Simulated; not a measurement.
# GeH₅ (doublet): correlated methods under varied settings at distance H1–H2 along a hydrogen transfer = 1.181 Å

Aim: run GeH₅ (doublet) at one geometry under a spread of methods and options, and see what each costs and gives.

Program: an electronic-structure code, Gaussian basis. Level of theory: the settings change from run to run. These are calculated values, not measurements.

5 further runs of the same task are left out: 5 that didn't finish.

### 1 What is computed

The geometry derives from fragments relaxed apart (PBE0/def2-TZVP) and kept rigid, so it is no stationary point. A hydrogen atom is moved between rigid fragments. No spin-orbit coupling is included. The filled d shell of Ge may be among the frozen orbitals whatever the setting's name suggests; the logs give the count.

6 atoms, charge 0, spin multiplicity 2.

Atoms are counted from 1 here; the program's logs count them from 0.

Bond lengths: H2–Ge3 1.704 Å, Ge3–H4 1.539 Å, Ge3–H5 1.539 Å, Ge3–H6 1.539 Å. Angles: H2–Ge3–H4 107.7°, H2–Ge3–H5 107.7°, H2–Ge3–H6 107.7°, H4–Ge3–H5 111.2°, H4–Ge3–H6 111.2°, H5–Ge3–H6 111.2°.

### 2 BCCD on UHF/6-31G

File in.yaml:

```yaml
crystal:
  periodic: [false, false, false]
  atoms:
    - {symbol: H, position_ang: [-2.843699, 0.000000, -0.000001]}
    - {symbol: H, position_ang: [-1.662699, 0.000000, -0.000001]}
    - {symbol: Ge, position_ang: [0.041301, 0.000000, 0.000000]}
    - {symbol: H, position_ang: [0.509970, -1.465915, 0.000000]}
    - {symbol: H, position_ang: [0.509970, 0.732957, -1.269519]}
    - {symbol: H, position_ang: [0.509969, 0.732957, 1.269520]}
basis:
  gaussian: {orbitals: 6-31G}
magnetization: {spin_polarized: true, initial_magnetization: 1}
correlation: {method: bccd, electrons: outside_noble_gas, diis_vectors: 12}
```

Command:

```sh
$ dft run in.yaml --threads 1 --pin off --events-out ev --progress --plain --max-ram 2393MiB
```

Standard output:

```text
Functional definition: HF
  name "HF"
  cite "Fock, Z. Phys. 61, 126 (1930) doi:10.1007/BF01340294"
  parent pbe
  exchange = exact_x
  correlation = 0
410 factors; integrals over basis functions are off by at most 6.7e-4 eV
mean field evaluation 1: about -56538.8563 eV, gradient 7.2e0 eV
mean field evaluation 2: about -56538.8598 eV, gradient 7.2e0 eV
mean field evaluation 4: about -56539.6212 eV, gradient 1.9e0 eV
mean field evaluation 8: about -56539.6917 eV, gradient 3.6e-4 eV
mean field evaluation 16: about -56539.6166 eV, gradient 1.9e0 eV
mean field -56539.69140368 eV, -2077.7953351060 hartree, gradient 2.8e-6 eV, S^2 0.781840; 0 other end points of the search recorded, 0 dependent functions left out
14 core orbitals not correlated: weight in the atoms' cores, before any rotation towards them, 0.998 or more for the frozen orbitals, at most 0.001 for the correlated occupied ones
reference -56539.69140368 eV, -2077.7953351060 hartree; 5, 4 occupied and 20, 21 virtual orbitals, 410 factors
second order -1.75601686 eV of doubles, -0.00000000 eV of singles
cycle   1  -2.21982620 eV  change   -4.6e-1 eV  update   5.9e-2
cycle   2  -2.47191317 eV  change   -2.5e-1 eV  update   2.8e-2
cycle   3  -2.48607569 eV  change   -1.4e-2 eV  update   9.8e-3
cycle   4  -2.49242244 eV  change   -6.3e-3 eV  update   4.4e-3
cycle   5  -2.49281082 eV  change   -3.9e-4 eV  update   1.8e-3
cycle   6  -2.49308425 eV  change   -2.7e-4 eV  update   8.1e-4
cycle   7  -2.49342944 eV  change   -3.5e-4 eV  update   2.4e-4
cycle   8  -2.49326623 eV  change    1.6e-4 eV  update   6.7e-5
cycle   9  -2.49325411 eV  change    1.2e-5 eV  update   1.9e-5
cycle  10  -2.49326584 eV  change   -1.2e-5 eV  update   6.4e-6
cycle  11  -2.49326507 eV  change    7.7e-7 eV  update   2.2e-6
Total energy: -56542.18466875 eV, -2077.8869609072 hartree
```

Run time: 1.3 s. Hardware: 1 thread of Arm Neoverse N1, shared host.

From the report: ⟨S²⟩ of the determinant 0.782 (pure doublet: 0.75); correlation -2.4933 eV; largest double amplitude 0.07.

### 3 BCCD(T)/cc-pVDZ

in.yaml, as its differences from that of step 2:

```diff
@@ -10,4 +10,6 @@
 basis:
-  gaussian: {orbitals: 6-31G}
+  gaussian: {orbitals: cc-pVDZ}
 magnetization: {spin_polarized: true, initial_magnetization: 1}
-correlation: {method: bccd, electrons: outside_noble_gas, diis_vectors: 12}
+hamiltonian: {xc: {name: PBE0}}
+correlation: {method: bccd_t, electrons: outside_noble_gas, diis_vectors: 1}
+output: {forces: true}
```

The command is unchanged.

Standard output, shortened:

```text
Functional definition: PBE0
  name "PBE0"
  cite "Adamo & Barone, J. Chem. Phys. 110, 6158 (1999) doi:10.1063/1.478522"
  cite "Perdew, Burke & Ernzerhof, Phys. Rev. Lett. 77, 3865 (1996) doi:10.1103/PhysRevLett.77.3865"
  parent pbe
[...]
543 factors; integrals over basis functions are off by at most 9.5e-4 eV
[...]
mean field -56588.39291545 eV, -2079.5850826526 hartree, gradient 3.9e-6 eV, S^2 0.759523; 0 other end points of the search recorded, 0 dependent functions left out
14 core orbitals not correlated: weight in the atoms' cores, before any rotation towards them, 0.999 or more for the frozen orbitals, at most 0.000 for the correlated occupied ones
reference -56548.20429846 eV, -2078.1081782189 hartree; 5, 4 occupied and 33, 34 virtual orbitals, 543 factors
second order -3.45262046 eV of doubles, -0.18355160 eV of singles
cycle   1  -4.21279475 eV  change   -5.8e-1 eV  update   5.4e-2
[...]
cycle  15  -4.43621284 eV  change    1.2e-6 eV  update   3.2e-6
perturbative correction -0.08197155 eV, -0.0030123988 hartree
[...]
Total energy: -56552.72248285 eV, -2078.2742184327 hartree
Atom 0 at    -2.843699     0.000000    -0.000001 Å, force     0.502601     0.000000     0.000000 eV/Å
Atom 1 at    -1.662699     0.000000    -0.000001 Å, force    -0.229546    -0.000000    -0.000000 eV/Å
Atom 2 at     0.041301     0.000000     0.000000 Å, force    -0.492325    -0.000009    -0.000000 eV/Å
Atom 3 at     0.509970    -1.465915     0.000000 Å, force     0.073088    -0.068950     0.000000 eV/Å
Atom 4 at     0.509970     0.732957    -1.269519 Å, force     0.073091     0.034480    -0.059718 eV/Å
Atom 5 at     0.509969     0.732957     1.269520 Å, force     0.073091     0.034480     0.059718 eV/Å
Dipole moment:     0.137672     0.000000     0.000000 e Å
```

Wall time 11 s (1 thread of Arm Neoverse N1, shared host).

From the report: ⟨S²⟩ of the determinant 0.760 (pure doublet: 0.75); correlation -4.5182 eV; largest double amplitude 0.05.

### 4 HF/6-31G*

in.yaml, as its differences from that of step 3:

```diff
@@ -10,6 +10,5 @@
 basis:
-  gaussian: {orbitals: cc-pVDZ}
-magnetization: {spin_polarized: true, initial_magnetization: 1}
-hamiltonian: {xc: {name: PBE0}}
-correlation: {method: bccd_t, electrons: outside_noble_gas, diis_vectors: 1}
-output: {forces: true}
+  gaussian: {orbitals: "6-31G*"}
+magnetization: {spin_polarized: false, initial_magnetization: 1}
+hamiltonian: {xc: hf}
+output: {forces: true, orbitals: {seedname: orbitals}}
```

Same command.

Standard output, shortened:

```text
Functional definition: HF
  name "HF"
  cite "Fock, Z. Phys. 61, 126 (1930) doi:10.1007/BF01340294"
  parent pbe
[...]
470 factors; integrals over basis functions are off by at most 5.6e-4 eV
[...]
mean field -56541.23882095 eV, -2077.8522016416 hartree, gradient 1.6e-5 eV, S^2 0.750000; 0 other end points of the search recorded, 0 dependent functions left out
[...]
reference -56541.23882095 eV, -2077.8522016416 hartree; 19, 18 occupied and 26, 27 virtual orbitals, 470 factors
Total energy: -56541.23882095 eV, -2077.8522016416 hartree
Atom 0 at    -2.843699     0.000000    -0.000001 Å, force    -0.601989     0.000000    -0.000000 eV/Å
Atom 1 at    -1.662699     0.000000    -0.000001 Å, force     1.623457    -0.000000     0.000001 eV/Å
Atom 2 at     0.041301     0.000000     0.000000 Å, force    -1.196930    -0.000009    -0.000001 eV/Å
Atom 3 at     0.509970    -1.465915     0.000000 Å, force     0.058485     0.073929     0.000000 eV/Å
Atom 4 at     0.509970     0.732957    -1.269519 Å, force     0.058488    -0.036959     0.064018 eV/Å
Atom 5 at     0.509969     0.732957     1.269520 Å, force     0.058488    -0.036959    -0.064018 eV/Å
Dipole moment:     0.147584     0.000000     0.000000 e Å
```

It took 1.1 s on 1 thread of Arm Neoverse N1, shared host.

### 5 CISD/def2-TZVP

in.yaml, as its differences from that of step 4:

```diff
@@ -10,5 +10,5 @@
 basis:
-  gaussian: {orbitals: "6-31G*"}
+  gaussian: {orbitals: def2-TZVP, fitting: {mean_field: def2-universal-jkfit}}
 magnetization: {spin_polarized: false, initial_magnetization: 1}
-hamiltonian: {xc: hf}
-output: {forces: true, orbitals: {seedname: orbitals}}
+correlation: {active_space: {ras: {orbitals: [4, 1, 59], electrons: 9, max_holes: 2, max_particles: 2}, fixed_orbitals: true}}
+accuracy: high
```

Launched as before.

Standard output:

```text
Functional definition: HF
  name "HF"
  cite "Fock, Z. Phys. 61, 126 (1930) doi:10.1007/BF01340294"
  parent pbe
  exchange = exact_x
  correlation = 0
356 factors; integrals over basis functions are off by at most 8.0e-1 eV
mean field evaluation 1: about -56548.5075 eV, gradient 1.0e1 eV
mean field evaluation 2: about -56549.2036 eV, gradient 4.5e0 eV
mean field evaluation 4: about -56549.3741 eV, gradient 8.8e-1 eV
mean field evaluation 8: about -56549.4074 eV, gradient 2.2e-8 eV
mean field -56549.40744856 eV, -2078.1523931694 hartree, gradient 2.2e-8 eV, S^2 0.750000; 0 other end points of the search recorded, 0 dependent functions left out
reference -56549.40744856 eV, -2078.1523931694 hartree; 19, 18 occupied and 59, 60 virtual orbitals, 356 factors
state -56553.87410090 eV, -2078.3165396154 hartree
Total energy: -56553.87410090 eV, -2078.3165396154 hartree
```

It took 7 s on 1 thread of Arm Neoverse N1, shared host.

From the report: 75,306 determinants.

### 6 HF/cc-pVDZ

in.yaml, as its differences from that of step 5:

```diff
@@ -10,5 +10,7 @@
 basis:
-  gaussian: {orbitals: def2-TZVP, fitting: {mean_field: def2-universal-jkfit}}
+  gaussian: {orbitals: cc-pVDZ}
 magnetization: {spin_polarized: false, initial_magnetization: 1}
-correlation: {active_space: {ras: {orbitals: [4, 1, 59], electrons: 9, max_holes: 2, max_particles: 2}, fixed_orbitals: true}}
+hamiltonian: {xc: hf}
 accuracy: high
+scf: {lower_state_search: off}
+output: {orbitals: {seedname: orbitals}}
```

Same command.

Standard output:

```text
Functional definition: HF
  name "HF"
  cite "Fock, Z. Phys. 61, 126 (1930) doi:10.1007/BF01340294"
  parent pbe
  exchange = exact_x
  correlation = 0
these checks for a lower state are left out or cut short: stability, starts, cluster_reference, orbital_swaps, neighbouring_geometries, increment
1135 factors; integrals over basis functions are off by at most 4.4e-9 eV
mean field evaluation 1: about -56547.6217 eV, gradient 9.2e0 eV
mean field evaluation 2: about -56547.6375 eV, gradient 9.2e0 eV
mean field evaluation 4: about -56548.3882 eV, gradient 1.3e0 eV
mean field evaluation 8: about -56548.4478 eV, gradient 2.4e-1 eV
mean field -56548.44940915 eV, -2078.1171858704 hartree, gradient 6.0e-8 eV, S^2 0.750000; 0 other end points of the search recorded, 0 dependent functions left out
reference -56548.44940915 eV, -2078.1171858704 hartree; 19, 18 occupied and 33, 34 virtual orbitals, 1135 factors
Total energy: -56548.44940915 eV, -2078.1171858704 hartree
Checks for a lower state left out: stability, starts, cluster_reference, orbital_swaps, neighbouring_geometries, increment
```

It took 1.7 s on 1 thread of Arm Neoverse N1, shared host.

### 7 CCSDT on UHF/6-31G*

in.yaml, as its differences from that of step 6:

```diff
@@ -10,7 +10,4 @@
 basis:
-  gaussian: {orbitals: cc-pVDZ}
-magnetization: {spin_polarized: false, initial_magnetization: 1}
-hamiltonian: {xc: hf}
-accuracy: high
-scf: {lower_state_search: off}
-output: {orbitals: {seedname: orbitals}}
+  gaussian: {orbitals: "6-31G*"}
+magnetization: {spin_polarized: true, initial_magnetization: 1}
+correlation: {method: ccsdt, electrons: outside_noble_gas}
```

Launched as before.

Standard output, shortened:

```text
Functional definition: HF
  name "HF"
  cite "Fock, Z. Phys. 61, 126 (1930) doi:10.1007/BF01340294"
  parent pbe
[...]
816 factors; integrals over basis functions are off by at most 1.9e-7 eV
[...]
mean field -56541.40604605 eV, -2077.8583470507 hartree, gradient 6.5e-6 eV, S^2 0.780782; 0 other end points of the search recorded, 0 dependent functions left out
14 core orbitals not correlated: weight in the atoms' cores, before any rotation towards them, 1.000 or more for the frozen orbitals, at most 0.000 for the correlated occupied ones
reference -56541.40604605 eV, -2077.8583470507 hartree; 5, 4 occupied and 26, 27 virtual orbitals, 816 factors
second order -2.36794590 eV of doubles, -0.00000000 eV of singles
cycle   1  -2.87946545 eV  change   -5.1e-1 eV  update   6.6e-2
[...]
cycle  15  -3.24989206 eV  change    1.6e-7 eV  update   2.0e-7
Total energy: -56544.65593811 eV, -2077.9777783810 hartree
```

It took 6.5 s on 1 thread of Arm Neoverse N1, shared host.

From the report: ⟨S²⟩ of the determinant 0.781 (pure doublet: 0.75); correlation -3.2499 eV; T1 0.018; largest double amplitude 0.07.

### 8 BCCD(T) on UHF/cc-pVDZ

in.yaml, as its differences from that of step 7:

```diff
@@ -10,4 +10,5 @@
 basis:
-  gaussian: {orbitals: "6-31G*"}
+  gaussian: {orbitals: cc-pVDZ}
 magnetization: {spin_polarized: true, initial_magnetization: 1}
-correlation: {method: ccsdt, electrons: outside_noble_gas}
+correlation: {method: bccd_t, electrons: outside_noble_gas}
+output: {forces: true}
```

Launched as before.

Standard output, shortened:

```text
Functional definition: HF
  name "HF"
  cite "Fock, Z. Phys. 61, 126 (1930) doi:10.1007/BF01340294"
  parent pbe
[...]
543 factors; integrals over basis functions are off by at most 9.5e-4 eV
[...]
mean field -56548.61871777 eV, -2078.1234078476 hartree, gradient 4.5e-6 eV, S^2 0.780510; 0 other end points of the search recorded, 0 dependent functions left out
14 core orbitals not correlated: weight in the atoms' cores, before any rotation towards them, 0.999 or more for the frozen orbitals, at most 0.000 for the correlated occupied ones
reference -56548.61871777 eV, -2078.1234078476 hartree; 5, 4 occupied and 33, 34 virtual orbitals, 543 factors
second order -3.24922729 eV of doubles, -0.00000000 eV of singles
cycle   1  -3.90038615 eV  change   -6.5e-1 eV  update   6.1e-2
[...]
cycle  11  -4.16887741 eV  change   -2.9e-7 eV  update   2.0e-6
perturbative correction -0.08192185 eV, -0.0030105725 hartree
[...]
Total energy: -56552.86951703 eV, -2078.2796218393 hartree
Atom 0 at    -2.843699     0.000000    -0.000001 Å, force     0.503340     0.000000     0.000000 eV/Å
Atom 1 at    -1.662699     0.000000    -0.000001 Å, force    -0.218557    -0.000000    -0.000000 eV/Å
Atom 2 at     0.041301     0.000000     0.000000 Å, force    -0.494695    -0.000009    -0.000000 eV/Å
Atom 3 at     0.509970    -1.465915     0.000000 Å, force     0.069968    -0.057669     0.000000 eV/Å
Atom 4 at     0.509970     0.732957    -1.269519 Å, force     0.069972     0.028839    -0.049949 eV/Å
Atom 5 at     0.509969     0.732957     1.269520 Å, force     0.069972     0.028839     0.049949 eV/Å
Dipole moment:     0.137671     0.000000     0.000000 e Å
```

Run time: 6.5 s. Hardware: 1 thread of Arm Neoverse N1, shared host.

From the report: ⟨S²⟩ of the determinant 0.781 (pure doublet: 0.75); correlation -4.2508 eV; largest double amplitude 0.05.

### 9 CISD/cc-pVDZ

in.yaml, as its differences from that of step 8:

```diff
@@ -11,4 +11,4 @@
   gaussian: {orbitals: cc-pVDZ}
-magnetization: {spin_polarized: true, initial_magnetization: 1}
-correlation: {method: bccd_t, electrons: outside_noble_gas}
+magnetization: {spin_polarized: false, initial_magnetization: 1}
+correlation: {active_space: {ras: {orbitals: [9, 1, 33], electrons: 19, max_holes: 2, max_particles: 2}, fixed_orbitals: true}}
 output: {forces: true}
```

The command is unchanged.

Standard output, shortened:

```text
Functional definition: HF
  name "HF"
  cite "Fock, Z. Phys. 61, 126 (1930) doi:10.1007/BF01340294"
  parent pbe
[...]
543 factors; integrals over basis functions are off by at most 9.5e-4 eV
[...]
mean field -56548.44929351 eV, -2078.1171816207 hartree, gradient 3.2e-6 eV, S^2 0.750000; 0 other end points of the search recorded, 0 dependent functions left out
reference -56548.44929351 eV, -2078.1171816207 hartree; 19, 18 occupied and 33, 34 virtual orbitals, 543 factors
state -56553.02231779 eV, -2078.2852371635 hartree
[...]
Total energy: -56553.02231779 eV, -2078.2852371635 hartree
Atom 0 at    -2.843699     0.000000    -0.000001 Å, force     0.416405     0.000000     0.000000 eV/Å
Atom 1 at    -1.662699     0.000000    -0.000001 Å, force     0.155963    -0.000000     0.000000 eV/Å
Atom 2 at     0.041301     0.000000     0.000000 Å, force    -0.626234    -0.000009    -0.000000 eV/Å
Atom 3 at     0.509970    -1.465915     0.000000 Å, force     0.017953     0.113353     0.000000 eV/Å
Atom 4 at     0.509970     0.732957    -1.269519 Å, force     0.017956    -0.056672     0.098161 eV/Å
Atom 5 at     0.509969     0.732957     1.269520 Å, force     0.017957    -0.056672    -0.098161 eV/Å
Dipole moment:     0.144418     0.000000     0.000000 e Å
```

Wall time 25 s (1 thread of Arm Neoverse N1, shared host).

From the report: 114,869 determinants.

### 10 The runs in one table

Where basis and cores are those of an earlier UCCSDT(Q)/cc-pVDZ run (-56552.8913 eV), and the state is the same kind, the miss against it is given.

```csv
level,correlated,functions,energy (eV),from UCCSDT(Q) (meV),time
BCCD on UHF/6-31G,outside noble gas,39,-56542.1847,,1.3 s
BCCD(T)/cc-pVDZ (on PBE0 orbitals),outside noble gas,52,-56552.7225,168.9,11 s
HF/6-31G*,,45,-56541.2388,,1.1 s
CISD/def2-TZVP,outside noble gas,78,-56553.8741,,7 s
HF/cc-pVDZ,,52,-56548.4494,4441.9,1.7 s
CCSDT on UHF/6-31G*,outside noble gas,45,-56544.6559,,6.5 s
BCCD(T) on UHF/cc-pVDZ,outside noble gas,52,-56552.8695,21.8,6.5 s
CISD/cc-pVDZ,valence,52,-56553.0223,,25 s
```

### 11 Outcome

| quantity | value |
| --- | --- |
| runs | 8 |
| quickest | HF/6-31G*, 1.1 s |
| slowest | CISD/cc-pVDZ, 25 s |

**Reading.** Total energies in different bases, with other cores or another treatment of relativity can't be set against each other. CISD/cc-pVDZ took 23 times as long as HF/6-31G*; the jobs differ in more than the method. Among the correlated runs with a miss given, it spans +22 to +169 meV. Hartree-Fock, CASSCF and CASCI lack dynamic correlation by design. Cores frozen from Kohn-Sham orbitals shift the total energy.
